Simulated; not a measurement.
# BaTiO3: stress in a strained cell, part 2 of 2

Aim: deform BaTiO3 (zz strain of -3 %) and compute stress, forces and field gradients with LAPW, PAW and all-electron datasets made for the crystal.

DFT PBEsol; a database cell (COD). «Crystal datasets» are all-electron PAW datasets made for this crystal. The steps go on from the part before.

### Step 5. Datasets made for this crystal

input.yaml reads:

```yaml
crystal:
  lattice:
    - [3.9998, 0.0, 0.0]
    - [0.0, 3.9998, 0.0]
    - [0.0, 0.0, 3.89746]
  atoms:
    - { symbol: Ba, position: [0.0, 0.0, 0.0] }
    - { symbol: Ti, position: [0.5, 0.5, 0.482] }
    - { symbol: O, position: [0.5, 0.5, 0.016] }
    - { symbol: O, position: [0.5, 0.0, 0.515] }
    - { symbol: O, position: [0.0, 0.5, 0.515] }
kpoints:
  mp_grid: { grid: [7, 7, 7] }
scf:
  occupations: { method: fermi_dirac, width: 0.08 }
hamiltonian:
  xc: pbesol
  pseudopotentials: { kind: all_electron, datasets: crystal }
output:
  forces: true
  stress: true
  eigenvalues: true
  efg: { contact_densities: true }
```

Started as:

```bash
> dft run input.yaml --threads 2 --pin off --max-ram 8192MiB --backend cpu --events-out ev --progress --plain --runs-dir out
```

Output:

```text
hamiltonian.pseudopotentials.datasets: crystal makes datasets for this crystal and solves the spheres of its atoms anew in each pass: cutoff 680.0 eV, the density's 2720.0 eV; for an error of 0.50 meV an atom under PBE, 2.5 meV for the cell; an energy difference from a run of another recipe may be off by several times the error for the cell, under r2SCAN by more, where some 0.1 meV an atom stays at smaller errors; O in spheres of 0.847 Å, 6 of its electrons in bands; Ti in spheres of 0.963 Å, 12 of its electrons in bands; Ba in spheres of 1.376 Å, 10 of its electrons in bands
Ba: output.efg is read without spin–orbit coupling, which moves field gradients at and beside such atoms by some per cent and up to a factor of two; PAW files take it under magnetization.noncollinear and magnetization.spin_orbit
Engine: dft
Pseudopotentials: kind: all_electron
Pseudopotential: Ba, paw, valence charge 10, recommended cutoff 680 eV (normal), Koelling and Harmon's equation, gaussian nucleus
Pseudopotential: Ti, paw, valence charge 12, recommended cutoff 680 eV (normal), Koelling and Harmon's equation, gaussian nucleus
Pseudopotential: O, paw, valence charge 6, recommended cutoff 680 eV (normal), Koelling and Harmon's equation, gaussian nucleus
Functional definition: PBEsol
  exchange = pbesol_x
  correlation = pbesol_c
Crystal: 5 atoms, lattice volume = 62.353 Å³
Basis set: ecut = 680 eV, 2521 PW (Γ), exchange–correlation on 72×72×72 points (8 copies of the dense FFT grid, shifted against one another)
Bands: 25, of which v1, the nominal top of the filled ones, is band 20 counted from 1 (19 counted from 0)
Symmetry: 8 space group operations
Space group: P4mm (ITA 99), of the structure as read, at distance tolerance 4.0e-5 Å
k-points: 40 of 343 (time reversal used)
Non-local potential: Ba, projectors of the file, l = 0: 2, l = 1: 2, l = 2: 2, l = 3: 2
Non-local potential: Ti, projectors of the file, l = 0: 2, l = 1: 2, l = 2: 2
Non-local potential: O, projectors of the file, l = 0: 1, l = 1: 1
PAW form: soft (Blöchl's): semilocal exchange-correlation on the pseudo side does not see the compensation charge
PAW one-centre angular grid: Ba, 194 points (default); XC on its mesh's 1851 points in the sphere
PAW one-centre angular grid: Ti, 590 points (default); XC on its mesh's 1833 points in the sphere
PAW one-centre angular grid: O, 110 points (default); XC on its mesh's 1889 points in the sphere
Initial density: superposition of atomic densities (neutral atoms: chi_scale 0, normalization atom)
Initial wavefunctions: pseudopotential atomic-orbital guess
Functional: x = pbesol(κ = 0.804, μ = 0.12345679012345678), c = pbesol(β = 0.046)
iter 1 solved again at ethr=5.83e-2 eV; its pass at ethr=1.00e-1 eV (dr2=2.33e1 eV) is discarded
SCF iter   1: F=—  HF=-250632.383165 eV  |F-HF|=—  |Δ(HF+E_count)|=         —  Δρ=1.89e-1  dr2=2.36e1  ethr=5.83e-2  ⟨swp⟩=2.9  Hψ=5093  notcnv=0
preconditioner: auto → Resta (q_TF=auto, 2.534 Å⁻¹)  ε∞=3.6  [insulator: Δε(μ)=5.860 eV  Ē_g=18.014 eV  σ=0.080 eV  W_gap=1.00  n_scr=18 (ndim 8)  ℏωp=29.0 eV  f_vac=0.000  D(μ)=0.00/eV (n_scr^D=0)  ε∞_Penn≈3.6]
SCF iter   2: F=—  HF=-250627.346043 eV  |F-HF|=—  |Δ(HF+E_count)|=    5.04e0  Δρ=9.91e-2  dr2=3.92e0  ethr=5.83e-2  ⟨swp⟩=4.5  Hψ=2710  notcnv=2  defer=4
SCF iter   3: F=—  HF=-250626.826278 eV  |F-HF|=—  |Δ(HF+E_count)|=   5.20e-1  Δρ=3.01e-2  dr2=5.00e-1  ethr=9.79e-3  ⟨swp⟩=3.5  Hψ=2333  notcnv=0  defer=12
SCF iter   4: F=—  HF=-250626.829312 eV  |F-HF|=—  |Δ(HF+E_count)|=   3.03e-3  Δρ=2.85e-2  dr2=5.98e-1  ethr=1.25e-3  ⟨swp⟩=4.5  Hψ=2717  notcnv=0  defer=10
SCF iter   5: F=—  HF=-250626.749886 eV  |F-HF|=—  |Δ(HF+E_count)|=   7.94e-2  Δρ=1.22e-2  dr2=1.21e-1  ethr=1.25e-3  ⟨swp⟩=3.0  Hψ=2490  notcnv=0  defer=12
iter 6 solved again at ethr=8.56e-6 eV; its pass at ethr=3.04e-4 eV (dr2=3.42e-3 eV) is discarded
SCF iter   6: F=—  HF=-250626.730075 eV  |F-HF|=—  |Δ(HF+E_count)|=   1.98e-2  Δρ=2.53e-3  dr2=3.42e-3  ethr=8.56e-6  ⟨swp⟩=4.1  Hψ=4733  notcnv=0  defer=4
SCF iter   7: F=—  HF=-250626.730219 eV  |F-HF|=—  |Δ(HF+E_count)|=   1.44e-4  Δρ=2.42e-3  dr2=3.26e-3  ethr=8.56e-6  ⟨swp⟩=3.4  Hψ=2280  notcnv=0  defer=3
SCF iter   8: F=—  HF=-250626.729587 eV  |F-HF|=—  |Δ(HF+E_count)|=   6.32e-4  Δρ=4.79e-4  dr2=1.16e-4  ethr=8.14e-6  ⟨swp⟩=3.0  Hψ=1959  notcnv=0  defer=1
SCF iter   9: F=—  HF=-250626.729600 eV  |F-HF|=—  |Δ(HF+E_count)|=   1.27e-5  Δρ=1.54e-4  dr2=1.56e-5  ethr=2.91e-7  ⟨swp⟩=3.9  Hψ=2295  notcnv=0
SCF iter  10: F=—  HF=-250626.729594 eV  |F-HF|=—  |Δ(HF+E_count)|=   6.11e-6  Δρ=5.14e-5  dr2=2.21e-6  ethr=3.90e-8  ⟨swp⟩=3.5  Hψ=2119  notcnv=0
SCF iter  11: F=—  HF=-250626.729593 eV  |F-HF|=—  |Δ(HF+E_count)|=   2.39e-7  Δρ=2.36e-5  dr2=4.43e-7  ethr=5.53e-9  ⟨swp⟩=2.9  Hψ=1841  notcnv=0
SCF iter  12: F=-250626.729593 eV  HF=-250626.729593 eV  |F-HF|=1.17e-8  |Δ(HF+E_count)|=   6.77e-8  Δρ=4.53e-6  dr2=1.32e-8  ethr=1.11e-9  ⟨swp⟩=3.4  Hψ=1943  notcnv=0
SCF 1 converged in 12 iterations: F = -250626.729593 eV  dr2 = 1.32e-8
  Residual-converged pass: ⟨swp⟩=5.0  Hψ=3601  notcnv=0  max |occ|·‖R‖ = 6.3e-6 eV (tolerance 6.7e-6 eV)  dr2=1.06e-8  dr2_onsite=2.81e-9  max |Δocc| = 5.5e-9
SCF converged after 12 iterations
Free energy (F): -250626.729593 eV
Harris-Foulkes:  -250626.729593 eV  (|F-HF|=1.17e-8)
Internal energy: -250626.729592 eV  (E = F + TS)
E sigma→0 (E₀):  -250626.729592 eV
Entropy (-TS):   -0.000001 eV (-0.000 meV/atom)
Past the cutoff: the bands carry plane waves up to 1.75 times it, of which those up to 1.5 times it add -0.000046 eV an atom, each by itself; the spheres take 0.000031 eV an atom off the energy for waves past 1.75 times it
By the cutoff:   a pressure is off by up to 0.004 GPa (1.2 times the spheres' own share and the shells' term, over an atom's volume, and 0.004 GPa: a bound that held against runs at twice the plane waves)
Past the cutoffs: a stress includes 0.0008 GPa for waves and charges beyond them, in addition to the slope of what the spheres take
In the spheres:  the bands' charges fall short by 7.1e-7 e at most (sound up to 1e-3)
Fermi energy:    13.568521 eV
--- Per-component energies (eV) ---
  The terms above E_closure are by the made datasets' own strengths, without shells solved beside the bands.
--- Forces (eV/Å), atoms counted from 1 ---
  atom   1  Ba    -0.00000000     0.00000000    -0.06796060
  atom   2  Ti    -0.00000000     0.00000000     0.52144798
  atom   3  O      0.00000000     0.00000000    -0.17153415
  atom   4  O      0.00000000     0.00000000    -0.14098371
  atom   5  O      0.00000000     0.00000000    -0.14098371
  max |Σ_I F_I| component: 1.42e-5 eV/Å
--- Stress (GPa, compression-positive) ---
       -0.855190       0.000000      -0.000000
        0.000000      -0.855190       0.000000
       -0.000000       0.000000       7.781079
  P = ⅓ Tr σ = 2.0236 GPa (20.236 kbar)
--- PAW observables at the nuclei: V_zz in 10²¹ V/m², potentials from the cell's mean, atoms counted from 1 ---
  atom   1  Ba V_zz =    -0.736501   η = 0.0000   by run symmetry: allowed
            electrostatic potential = -9626.216410 V   contact ρ = 2062251.314681 e/Å³
  atom   2  Ti V_zz =    -2.920304   η = 0.0000   by run symmetry: allowed
            electrostatic potential = -2529.077325 V   contact ρ = 56692.158273 e/Å³
  atom   3  O  V_zz =    +0.329406   η = 0.0000   by run symmetry: allowed
            electrostatic potential = -627.079748 V   contact ρ = 2144.626158 e/Å³
  atom   4  O  V_zz =    +2.697807   η = 0.3800   by run symmetry: allowed
            electrostatic potential = -627.264592 V   contact ρ = 2144.252532 e/Å³
  atom   5  O  V_zz =    +2.697807   η = 0.3800   by run symmetry: allowed
            electrostatic potential = -627.264592 V   contact ρ = 2144.252532 e/Å³
--- Band table (eV; the first three rows and the last of 40) ---
  k-point 0: bands = ["-43.4749", "-19.9110", "-19.8231", "-19.8231", "-11.9629", "-4.3083", "-3.6318", "-3.4720", "2.7927", "2.7927", "2.9155", "10.2801", "10.2801", "10.3573", "11.1980", "11.1980", "11.4514", "12.3448", "12.3448", "12.3604", "14.4340", "14.8001"]
  k-point 1: bands = ["-43.4746", "-19.9258", "-19.8225", "-19.8225", "-11.9332", "-4.2624", "-3.6633", "-3.4636", "2.8321", "2.8321", "2.9933", "9.9277", "10.2204", "10.2204", "10.9435", "10.9435", "11.2556", "11.9319", "12.2538", "12.2538", "14.4651", "15.1825"]
  k-point 2: bands = ["-43.4739", "-19.9588", "-19.8211", "-19.8211", "-11.8649", "-4.2954", "-3.5788", "-3.4447", "2.9241", "2.9241", "3.1662", "9.0114", "10.0156", "10.0156", "10.5549", "10.5549", "10.8697", "11.2221", "12.0671", "12.0671", "14.5371", "15.9450"]
  k-point 39: bands = ["-43.4714", "-19.9784", "-19.8690", "-19.8689", "-11.6592", "-3.4975", "-3.3095", "-3.2621", "2.0568", "2.1238", "2.2282", "8.0988", "8.6924", "8.9541", "9.9139", "10.0730", "10.3917", "12.3940", "12.4165", "12.4890", "16.8401", "17.0029"]
```

It took 18 s on 2 threads of Intel Xeon 6975P-C (Granite Rapids), shared host; peak memory 1.2 GiB.

This run gives: pressure 2.02 GPa; gap on the k mesh 1.95 eV (an odd mesh misses the zone boundary); largest force 0.521 eV/Å; Vzz Ba1 -0.74 (η = 0.00), Ti2 -2.92 (η = 0.00), O3 0.33 (η = 0.00), O4 2.70 (η = 0.38) (10²¹ V/m²).

### Step 6. Side by side

Stress (GPa, compression positive):

```
          method     xx     yy    zz    yz    xz    xy
            LAPW  -0.85  -0.85  7.78  0.00  0.00  0.00
             PAW  -0.87  -0.87  7.80  0.00  0.00  0.00
crystal datasets  -0.86  -0.86  7.78  0.00  0.00  0.00
```

Forces (eV/Å):

```
atom  LAPW x  LAPW y  LAPW z  PAW x  PAW y   PAW z  crystal datasets x  crystal datasets y  crystal datasets z
 Ba1   0.000   0.000  -0.068  0.000  0.000  -0.068               0.000               0.000              -0.068
 Ti2   0.000   0.000   0.521  0.000  0.000   0.530               0.000               0.000               0.521
  O3   0.000   0.000  -0.171  0.000  0.000  -0.179               0.000               0.000              -0.172
  O4   0.000   0.000  -0.141  0.000  0.000  -0.141               0.000               0.000              -0.141
  O5   0.000   0.000  -0.141  0.000  0.000  -0.141               0.000               0.000              -0.141
```

| method | pressure (GPa) | gap on the k mesh (eV) | largest force (eV/Å) | Vzz Ba1 (10²¹ V/m²) | Vzz Ti2 (10²¹ V/m²) | Vzz O3 (10²¹ V/m²) | SCF cycles, all passes |
| --- | --- | --- | --- | --- | --- | --- | --- |
| LAPW | 2.02 | 1.94 | 0.521 | – | – | – | 11 |
| PAW | 2.02 | 1.95 | 0.530 | -0.73 | -2.88 | 0.38 | 6 |
| crystal datasets | 2.02 | 1.95 | 0.521 | -0.74 | -2.92 | 0.33 | 12 |

### Step 7. Results

The summary covers parts 1 to 2.

```
                                 quantity                                           value
                                 pressure  LAPW 2.02, PAW 2.02, crystal datasets 2.02 GPa
largest shear or deviatoric stress (LAPW)                                        5.76 GPa
```

The largest part of the stress beyond the pressure is 5.76 GPa in size, in the zz component; the atoms are carried along and not relaxed. No run of the undeformed cell stands beside it, so the pressure holds what the given cell had before the change. PAW: stress within 0.01 GPa of LAPW, forces within 9 meV/Å. Crystal datasets: stress within 0.01 GPa of LAPW, forces within 1 meV/Å. Spin-orbit coupling is left out, though the cell holds Ba; in elements this heavy it can shift bands and gaps by tenths of an eV.
